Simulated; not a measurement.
**BGeH₄ (doublet): correlated methods under varied settings at distance Ge1–B2 = 5.232 Å**

What do other methods and options give for BGeH₄ (doublet) at this geometry, and how long do they take?

Computed with an electronic-structure code, Gaussian basis. Level: the settings change from run to run.

19 further runs of the same task are left out: 1 for a mislabelled method, 15 that didn't finish, 3 set aside as unsound or not needed.

## (1) What is computed

The geometry derives from a PBE0/def2-TZVP stationary point (not a proven minimum). One bond is set to the value named and the two fragments are kept rigid. No spin-orbit coupling is included. The filled d shell of Ge may be among the frozen orbitals whatever the setting's name suggests; the logs give the count.

6 atoms, charge 0, spin multiplicity 2.

Atoms are counted from 1 here; the program's logs count them from 0.

Bond lengths: Ge1–H3 1.536 Å, Ge1–H4 1.536 Å, B2–H5 1.193 Å, B2–H6 1.193 Å. Angles: H3–Ge1–H4 109.7°, H5–B2–H6 121.9°.

## (2) CCSD on ROHF/6-31G

File in.yaml:

```yaml
crystal:
  periodic: [false, false, false]
  atoms:
    - {symbol: Ge, position_ang: [0.000000, 0.000000, 0.760092]}
    - {symbol: B, position_ang: [0.000000, 0.000000, -4.471908]}
    - {symbol: H, position_ang: [0.000000, 1.255258, 1.644739]}
    - {symbol: H, position_ang: [0.000000, -1.255258, 1.644739]}
    - {symbol: H, position_ang: [0.000000, 1.042369, -5.051317]}
    - {symbol: H, position_ang: [0.000000, -1.042369, -5.051317]}
basis:
  gaussian: {orbitals: 6-31G}
magnetization: {spin_polarized: false, initial_magnetization: 1}
correlation: {method: ccsd, electrons: outside_noble_gas, diis_vectors: 12}
output: {forces: true}
```

Started as:

```bash
$ dft run in.yaml --threads 1 --pin off --events-out ev --progress --plain --max-ram 2393MiB
```

Standard output, cut to the lines that bear on the results:

```text
Functional definition: HF
  name "HF"
  cite "Fock, Z. Phys. 61, 126 (1930) doi:10.1007/BF01340294"
  parent pbe
[...]
504 factors; integrals over basis functions are off by at most 5.8e-4 eV
[...]
mean field -57194.38692883 eV, -2101.8549518866 hartree, gradient 6.2e-6 eV, S^2 0.750000; 6 other end points of the search recorded, 0 dependent functions left out
[...]
determinant -57194.38692883 eV, -2101.8549518866 hartree, with singles and doubles -57197.56203654 eV, -2101.9716349428 hartree
determinant -57192.78048832 eV, -2101.7959162866 hartree, with singles and doubles -57196.19665058 eV, -2101.9214579344 hartree
determinant -57190.50318779 eV, -2101.7122270360 hartree, with singles and doubles -57195.80996859 eV, -2101.9072476332 hartree
15 core orbitals not correlated: weight in the atoms' cores, before any rotation towards them, 0.998 or more for the frozen orbitals, at most 0.001 for the correlated occupied ones
reference -57194.38692883 eV, -2101.8549518866 hartree; 6, 5 occupied and 25, 26 virtual orbitals, 504 factors
second order -2.26481213 eV of doubles, -0.00651201 eV of singles
cycle   1  -3.17515135 eV  change   -4.4e-5 eV  update   3.9e-4
[...]
cycle   9  -3.17518648 eV  change    4.1e-7 eV  update   6.3e-7
[...]
Total energy: -57197.56211531 eV, -2101.9716378376 hartree
Atom 0 at     0.000000     0.000000     0.760092 Å, force    -0.000000    -0.000000    -2.765261 eV/Å
Atom 1 at     0.000000     0.000000    -4.471908 Å, force     0.000000     0.000000    -0.092601 eV/Å
Atom 2 at     0.000000     1.255258     1.644739 Å, force     0.000000     0.613564     1.387354 eV/Å
Atom 3 at     0.000000    -1.255258     1.644739 Å, force     0.000000    -0.613564     1.387354 eV/Å
Atom 4 at     0.000000     1.042369    -5.051317 Å, force    -0.000000     0.412650     0.041578 eV/Å
Atom 5 at     0.000000    -1.042369    -5.051317 Å, force     0.000000    -0.412650     0.041578 eV/Å
Dipole moment:     0.000000    -0.000000     0.181430 e Å
```

It took 5.5 s on 1 thread of Arm Neoverse V1, shared host.

From the report: correlation -3.1752 eV; T1 0.010; largest double amplitude 0.11.

## (3) HF/cc-pVDZ

in.yaml, as its differences from that of step 2:

```diff
@@ -10,5 +10,5 @@
 basis:
-  gaussian: {orbitals: 6-31G}
+  gaussian: {orbitals: cc-pVDZ}
 magnetization: {spin_polarized: false, initial_magnetization: 1}
-correlation: {method: ccsd, electrons: outside_noble_gas, diis_vectors: 12}
-output: {forces: true}
+hamiltonian: {xc: hf}
+output: {forces: true, orbitals: {seedname: orbitals}}
```

Launched as before.

Standard output, cut to the lines that bear on the results:

```text
Functional definition: HF
  name "HF"
  cite "Fock, Z. Phys. 61, 126 (1930) doi:10.1007/BF01340294"
  parent pbe
[...]
632 factors; integrals over basis functions are off by at most 1.2e-3 eV
[...]
mean field -57203.39867106 eV, -2102.1861273054 hartree, gradient 1.7e-5 eV, S^2 0.750000; 0 other end points of the search recorded, 0 dependent functions left out
[...]
reference -57203.39867106 eV, -2102.1861273054 hartree; 21, 20 occupied and 40, 41 virtual orbitals, 632 factors
Total energy: -57203.39867106 eV, -2102.1861273054 hartree
Atom 0 at     0.000000     0.000000     0.760092 Å, force    -0.000000    -0.000000    -2.199457 eV/Å
Atom 1 at     0.000000     0.000000    -4.471908 Å, force     0.000000     0.000000    -0.258716 eV/Å
Atom 2 at     0.000000     1.255258     1.644739 Å, force    -0.000000     0.109744     1.110728 eV/Å
Atom 3 at     0.000000    -1.255258     1.644739 Å, force     0.000000    -0.109744     1.110728 eV/Å
Atom 4 at     0.000000     1.042369    -5.051317 Å, force    -0.000000     0.238972     0.118359 eV/Å
Atom 5 at     0.000000    -1.042369    -5.051317 Å, force     0.000000    -0.238972     0.118359 eV/Å
Dipole moment:    -0.000000     0.000000     0.091837 e Å
```

It took 1.2 s on 1 thread of Arm Neoverse V1, shared host.

## (4) BCCD(T)/6-31G

in.yaml, as its differences from that of step 3:

```diff
@@ -10,5 +10,5 @@
 basis:
-  gaussian: {orbitals: cc-pVDZ}
+  gaussian: {orbitals: 6-31G}
 magnetization: {spin_polarized: false, initial_magnetization: 1}
-hamiltonian: {xc: hf}
-output: {forces: true, orbitals: {seedname: orbitals}}
+hamiltonian: {xc: {name: PBE}}
+correlation: {method: bccd_t, electrons: valence}
```

Same command.

Standard output, cut to the lines that bear on the results:

```text
Functional definition: PBE
  name "PBE"
  cite "Perdew, Burke & Ernzerhof, Phys. Rev. Lett. 77, 3865 (1996) doi:10.1103/PhysRevLett.77.3865"
  parent pbe
[...]
504 factors; integrals over basis functions are off by at most 5.8e-4 eV
[...]
mean field -57233.99613606 eV, -2103.3105634042 hartree, gradient 8.0e-7 eV, S^2 0.750000; 5 other end points of the search recorded, 0 dependent functions left out
[...]
10 core orbitals not correlated: weight in the atoms' cores, before any rotation towards them, 1.000 or more for the frozen orbitals, at most 0.000 for the correlated occupied ones
reference -57193.96649559 eV, -2101.8395012500 hartree; 11, 10 occupied and 25, 26 virtual orbitals, 504 factors
second order -6.72726028 eV of doubles, -0.27653766 eV of singles
cycle   1  -7.03202654 eV  change   -3.9e-2 eV  update   6.9e-2
[...]
cycle  10  -7.40407453 eV  change    1.4e-5 eV  update   1.2e-5
perturbative correction -0.08261661 eV, -0.0030361045 hartree
Total energy: -57201.45318673 eV, -2102.1146320747 hartree
```

Wall time 8 s (1 thread of Arm Neoverse V1, shared host).

From the report: correlation -7.4867 eV; largest double amplitude 0.11.

## (5) CISD/def2-mTZVP

in.yaml, as its differences from that of step 4:

```diff
@@ -10,5 +10,5 @@
 basis:
-  gaussian: {orbitals: 6-31G}
+  gaussian: {orbitals: def2-mTZVP}
 magnetization: {spin_polarized: false, initial_magnetization: 1}
-hamiltonian: {xc: {name: PBE}}
-correlation: {method: bccd_t, electrons: valence}
+correlation: {active_space: {ras: {orbitals: [5, 1, 46], electrons: 11, max_holes: 2, max_particles: 2}, fixed_orbitals: true}}
+accuracy: high
```

The command is unchanged.

Standard output:

```text
Functional definition: HF
  name "HF"
  cite "Fock, Z. Phys. 61, 126 (1930) doi:10.1007/BF01340294"
  parent pbe
  exchange = exact_x
  correlation = 0
1193 factors; integrals over basis functions are off by at most 2.7e-8 eV
mean field evaluation 1: about -57203.1528 eV, gradient 1.2e1 eV
mean field evaluation 2: about -57203.1543 eV, gradient 1.2e1 eV
mean field evaluation 4: about -57204.1921 eV, gradient 2.2e0 eV
mean field evaluation 8: about -57204.2074 eV, gradient 8.9e-4 eV
mean field evaluation 16: about -57204.2061 eV, gradient 4.3e-1 eV
mean field -57204.20735194 eV, -2102.2158457795 hartree, gradient 1.7e-8 eV, S^2 0.750000; 2 other end points of the search recorded, 0 dependent functions left out
reference -57204.20735194 eV, -2102.2158457795 hartree; 21, 20 occupied and 46, 47 virtual orbitals, 1193 factors
state -57208.39824198 eV, -2102.3698581476 hartree
Total energy: -57208.39824198 eV, -2102.3698581476 hartree
```

Wall time 4.8 s (1 thread of Arm Neoverse V1, shared host).

From the report: 42,531 determinants.

## (6) CISD/cc-pVDZ

in.yaml, as its differences from that of step 5:

```diff
@@ -10,5 +10,6 @@
 basis:
-  gaussian: {orbitals: def2-mTZVP}
+  gaussian: {orbitals: cc-pVDZ}
 magnetization: {spin_polarized: false, initial_magnetization: 1}
-correlation: {active_space: {ras: {orbitals: [5, 1, 46], electrons: 11, max_holes: 2, max_particles: 2}, fixed_orbitals: true}}
-accuracy: high
+correlation: {active_space: {ras: {orbitals: [5, 1, 40], electrons: 11, max_holes: 2, max_particles: 2}, fixed_orbitals: true}}
+scf: {lower_state_search: off}
+output: {forces: true}
```

Same command.

Standard output, cut to the lines that bear on the results:

```text
Functional definition: HF
  name "HF"
  cite "Fock, Z. Phys. 61, 126 (1930) doi:10.1007/BF01340294"
  parent pbe
[...]
632 factors; integrals over basis functions are off by at most 1.2e-3 eV
[...]
mean field -57203.39867106 eV, -2102.1861273054 hartree, gradient 8.3e-6 eV, S^2 0.750000; 0 other end points of the search recorded, 0 dependent functions left out
reference -57203.39867106 eV, -2102.1861273054 hartree; 21, 20 occupied and 40, 41 virtual orbitals, 632 factors
state -57208.30926928 eV, -2102.3665884613 hartree
[...]
Total energy: -57208.30926928 eV, -2102.3665884613 hartree
Atom 0 at     0.000000     0.000000     0.760092 Å, force    -0.000000    -0.000000    -2.341044 eV/Å
Atom 1 at     0.000000     0.000000    -4.471908 Å, force     0.000000     0.000000    -0.109227 eV/Å
Atom 2 at     0.000000     1.255258     1.644739 Å, force    -0.000000     0.216776     1.177328 eV/Å
Atom 3 at     0.000000    -1.255258     1.644739 Å, force     0.000000    -0.216776     1.177328 eV/Å
Atom 4 at     0.000000     1.042369    -5.051317 Å, force    -0.000000     0.421936     0.047807 eV/Å
Atom 5 at     0.000000    -1.042369    -5.051317 Å, force     0.000000    -0.421936     0.047807 eV/Å
Dipole moment:    -0.000000    -0.000000     0.056138 e Å
Checks for a lower state left out: starts, cluster_reference, orbital_swaps, neighbouring_geometries, increment
```

It took 7 s on 1 thread of Arm Neoverse V1, shared host.

From the report: 30,388 determinants.

## (7) CCSDT/6-31G

in.yaml, as its differences from that of step 6:

```diff
@@ -10,6 +10,5 @@
 basis:
-  gaussian: {orbitals: cc-pVDZ}
+  gaussian: {orbitals: 6-31G}
 magnetization: {spin_polarized: false, initial_magnetization: 1}
-correlation: {active_space: {ras: {orbitals: [5, 1, 40], electrons: 11, max_holes: 2, max_particles: 2}, fixed_orbitals: true}}
-scf: {lower_state_search: off}
-output: {forces: true}
+hamiltonian: {xc: {name: B3LYP}, pseudopotentials: {relativity: none}}
+correlation: {method: ccsdt, electrons: outside_noble_gas, diis_vectors: 1}
```

Same command.

Standard output, cut to the lines that bear on the results:

```text
Functional definition: B3LYP
  name "B3LYP"
  cite "Stephens, Devlin, Chabalowski & Frisch, J. Phys. Chem. 98, 11623 (1994) doi:10.1021/j100096a001"
  cite "Becke, Phys. Rev. A 38, 3098 (1988) doi:10.1103/PhysRevA.38.3098"
  cite "Lee, Yang & Parr, Phys. Rev. B 37, 785 (1988) doi:10.1103/PhysRevB.37.785"
  cite "Vosko, Wilk & Nusair, Can. J. Phys. 58, 1200 (1980) doi:10.1139/p80-159"
[...]
830 factors; integrals over basis functions are off by at most 1.8e-7 eV
[...]
mean field -57246.00997725 eV, -2103.7520639246 hartree, gradient 9.0e-7 eV, S^2 0.750000; 2 other end points of the search recorded, 0 dependent functions left out
[...]
15 core orbitals not correlated: weight in the atoms' cores, before any rotation towards them, 0.997 or more for the frozen orbitals, at most 0.001 for the correlated occupied ones
reference -57194.08010714 eV, -2101.8436763975 hartree; 6, 5 occupied and 25, 26 virtual orbitals, 830 factors
second order -2.35299830 eV of doubles, -0.16916589 eV of singles
cycle   1  -3.09104204 eV  change   -5.7e-1 eV  update   6.6e-2
[...]
cycle  32  -3.42473531 eV  change   -5.5e-8 eV  update   1.2e-6
Total energy: -57197.50484245 eV, -2101.9695330989 hartree
```

It took 13 s on 1 thread of Arm Neoverse V1, shared host.

From the report: correlation -3.4247 eV; T1 0.016; largest double amplitude 0.11. The orbitals are Kohn-Sham ones, so correlation energy and T1 don't compare with those on Hartree-Fock orbitals.

## (8) CCSD on UHF/cc-pVDZ

in.yaml, as its differences from that of step 7:

```diff
@@ -10,5 +10,6 @@
 basis:
-  gaussian: {orbitals: 6-31G}
-magnetization: {spin_polarized: false, initial_magnetization: 1}
-hamiltonian: {xc: {name: B3LYP}, pseudopotentials: {relativity: none}}
-correlation: {method: ccsdt, electrons: outside_noble_gas, diis_vectors: 1}
+  gaussian: {orbitals: cc-pVDZ}
+magnetization: {spin_polarized: true, initial_magnetization: 1}
+correlation: {method: ccsd, electrons: outside_noble_gas}
+accuracy: high
+output: {forces: true}
```

The command is unchanged.

Standard output, cut to the lines that bear on the results:

```text
Functional definition: HF
  name "HF"
  cite "Fock, Z. Phys. 61, 126 (1930) doi:10.1007/BF01340294"
  parent pbe
[...]
1231 factors; integrals over basis functions are off by at most 2.3e-8 eV
[...]
mean field -57203.58074084 eV, -2102.1928182463 hartree, gradient 2.4e-8 eV, S^2 1.248850; 18 other end points of the search recorded, 0 dependent functions left out
determinant -57203.58074084 eV, -2102.1928182463 hartree, with singles and doubles -57208.69576699 eV, -2102.3807919902 hartree
determinant -57203.23578108 eV, -2102.1801412090 hartree, with singles and doubles -57208.03509848 eV, -2102.3565128704 hartree
determinant -57202.52129071 eV, -2102.1538841720 hartree, with singles and doubles -57207.62568373 eV, -2102.3414671558 hartree
determinant -57202.51473145 eV, -2102.1536431236 hartree, with singles and doubles -57207.62003231 eV, -2102.3412594699 hartree
[...]
second order -3.82300430 eV of doubles, -0.00000000 eV of singles
cycle   1  -5.11784291 eV  change   -2.8e-3 eV  update   7.7e-3
[...]
cycle  36  -5.14962038 eV  change    1.3e-9 eV  update  9.7e-10
[...]
WARN: the results are in doubt because the forces break the atoms' symmetry
Total energy: -57208.73036122 eV, -2102.3820633045 hartree
Atom 0 at     0.000000     0.000000     0.760092 Å, force     0.000870     0.000000    -2.425934 eV/Å
Atom 1 at     0.000000     0.000000    -4.471908 Å, force    -0.000275     0.000000    -0.039010 eV/Å
Atom 2 at     0.000000     1.255258     1.644739 Å, force    -0.000365     0.281873     1.219243 eV/Å
Atom 3 at     0.000000    -1.255258     1.644739 Å, force    -0.000365    -0.281873     1.219243 eV/Å
Atom 4 at     0.000000     1.042369    -5.051317 Å, force     0.000068     0.498013     0.013229 eV/Å
Atom 5 at     0.000000    -1.042369    -5.051317 Å, force     0.000068    -0.498013     0.013229 eV/Å
Dipole moment:    -0.000010    -0.000000     0.049631 e Å
In doubt: the forces break the atoms' symmetry
```

Wall time 49 s (1 thread of Arm Neoverse V1, shared host); peak memory 0.31 GiB.

From the report: ⟨S²⟩ of the determinant 1.249 (pure doublet: 0.75); correlation -5.1496 eV; T1 0.088; largest double amplitude 0.13. The program marks this result as in doubt; its last lines say why.

## (9) CASCI(3,2)/6-31G

in.yaml, as its differences from that of step 8:

```diff
@@ -10,6 +10,4 @@
 basis:
-  gaussian: {orbitals: cc-pVDZ}
-magnetization: {spin_polarized: true, initial_magnetization: 1}
-correlation: {method: ccsd, electrons: outside_noble_gas}
-accuracy: high
-output: {forces: true}
+  gaussian: {orbitals: 6-31G}
+magnetization: {spin_polarized: false, initial_magnetization: 1}
+correlation: {active_space: {window: {electrons: 3, orbitals: 2}, fixed_orbitals: true}}
```

Same command.

Standard output:

```text
Functional definition: HF
  name "HF"
  cite "Fock, Z. Phys. 61, 126 (1930) doi:10.1007/BF01340294"
  parent pbe
  exchange = exact_x
  correlation = 0
504 factors; integrals over basis functions are off by at most 5.8e-4 eV
mean field evaluation 1: about -57187.3974 eV, gradient 1.8e1 eV
mean field evaluation 2: about -57187.4242 eV, gradient 1.8e1 eV
mean field evaluation 4: about -57193.8194 eV, gradient 6.9e0 eV
mean field evaluation 8: about -57194.3749 eV, gradient 7.6e-1 eV
mean field evaluation 16: about -57187.3974 eV, gradient 1.8e1 eV
mean field evaluation 32: about -57194.3865 eV, gradient 1.6e-1 eV
mean field evaluation 64: about -57193.1478 eV, gradient 1.1e1 eV
mean field -57194.38692883 eV, -2101.8549518866 hartree, gradient 6.2e-6 eV, S^2 0.750000; 6 other end points of the search recorded, 0 dependent functions left out
reference -57194.38692883 eV, -2101.8549518866 hartree; 21, 20 occupied and 25, 26 virtual orbitals, 504 factors
state -57194.38692883 eV, -2101.8549518866 hartree
Total energy: -57194.38692883 eV, -2101.8549518866 hartree
```

It took 1.2 s on 1 thread of Arm Neoverse V1, shared host.

From the report: 2 determinants; active occupations 2.00, 1.00. With so small a space the active step adds no correlation: the energy is the mean field's.

## (10) NEVPT4(SD)(11,6)/STO-3G

in.yaml, as its differences from that of step 9:

```diff
@@ -10,4 +10,5 @@
 basis:
-  gaussian: {orbitals: 6-31G}
+  gaussian: {orbitals: STO-3G}
 magnetization: {spin_polarized: false, initial_magnetization: 1}
-correlation: {active_space: {window: {electrons: 3, orbitals: 2}, fixed_orbitals: true}}
+correlation: {method: fic_nevpt4_sd, electrons: all, active_space: {window: {electrons: 11, orbitals: 6}}}
+accuracy: high
```

Same command.

Standard output:

```text
Functional definition: HF
  name "HF"
  cite "Fock, Z. Phys. 61, 126 (1930) doi:10.1007/BF01340294"
  parent pbe
  exchange = exact_x
  correlation = 0
337 factors; integrals over basis functions are off by at most 1.2e-8 eV
mean field evaluation 1: about -56550.4188 eV, gradient 9.6e0 eV
mean field evaluation 2: about -56550.4295 eV, gradient 9.6e0 eV
mean field evaluation 4: about -56551.3998 eV, gradient 3.6e-1 eV
mean field evaluation 8: about -56551.4009 eV, gradient 9.2e-3 eV
mean field -56551.40089061 eV, -2078.2256508135 hartree, gradient 3.6e-8 eV, S^2 0.750000; 0 other end points of the search recorded, 0 dependent functions left out
reference -56551.40089061 eV, -2078.2256508135 hartree; 21, 20 occupied and 6, 7 virtual orbitals, 337 factors
state -56551.40089061 eV, -2078.2256508135 hartree
state -56551.40089061 eV, -2078.2256508135 hartree; corrected -56553.49880020 eV, -2078.3027475689 hartree
Total energy: -56553.49880020 eV, -2078.3027475689 hartree
```

Wall time 1.1 s (1 thread of Arm Neoverse V1, shared host).

From the report: 4 determinants; active occupations 2.00, 2.00, 2.00, 2.00, 2.00, 1.00.

## (11) All runs side by side

Where basis and cores are those of an earlier UCCSDT(Q)/cc-pVDZ run (-57208.8543 eV), and the state is the same kind, the miss against it is given. † marks a result that the program doubts.

```tsv
level	correlated	functions	energy (eV)	from UCCSDT(Q) (meV)	time
CCSD on ROHF/6-31G	outside noble gas	46	-57197.5621		5.5 s
HF/cc-pVDZ		61	-57203.3987	5455.6	1.2 s
BCCD(T)/6-31G (on PBE orbitals)	valence	46	-57201.4532		8 s
CISD/def2-mTZVP	outside noble gas	67	-57208.3982		4.8 s
CISD/cc-pVDZ	outside noble gas	61	-57208.3093	545.0	7 s
CCSDT/6-31G (on B3LYP orbitals)	outside noble gas	46	-57197.5048		13 s
CCSD on UHF/cc-pVDZ †	outside noble gas	61	-57208.7304	123.9	49 s
CASCI(3,2)/6-31G		46	-57194.3869		1.2 s
NEVPT4(SD)(11,6)/STO-3G	all	27	-56553.4988		1.1 s
```

## (12) Outcome

| quantity | value |
| --- | --- |
| runs | 9 |
| quickest | NEVPT4(SD)(11,6)/STO-3G, 1.1 s |
| slowest | CCSD on UHF/cc-pVDZ †, 49 s |

**Reading.** Total energies in different bases, with other cores or another treatment of relativity can't be set against each other. CCSD on UHF/cc-pVDZ † took 46 times as long as NEVPT4(SD)(11,6)/STO-3G; the jobs differ in more than the method. Among the correlated runs with a miss given, it spans +124 to +545 meV. Hartree-Fock, CASSCF and CASCI lack dynamic correlation by design.
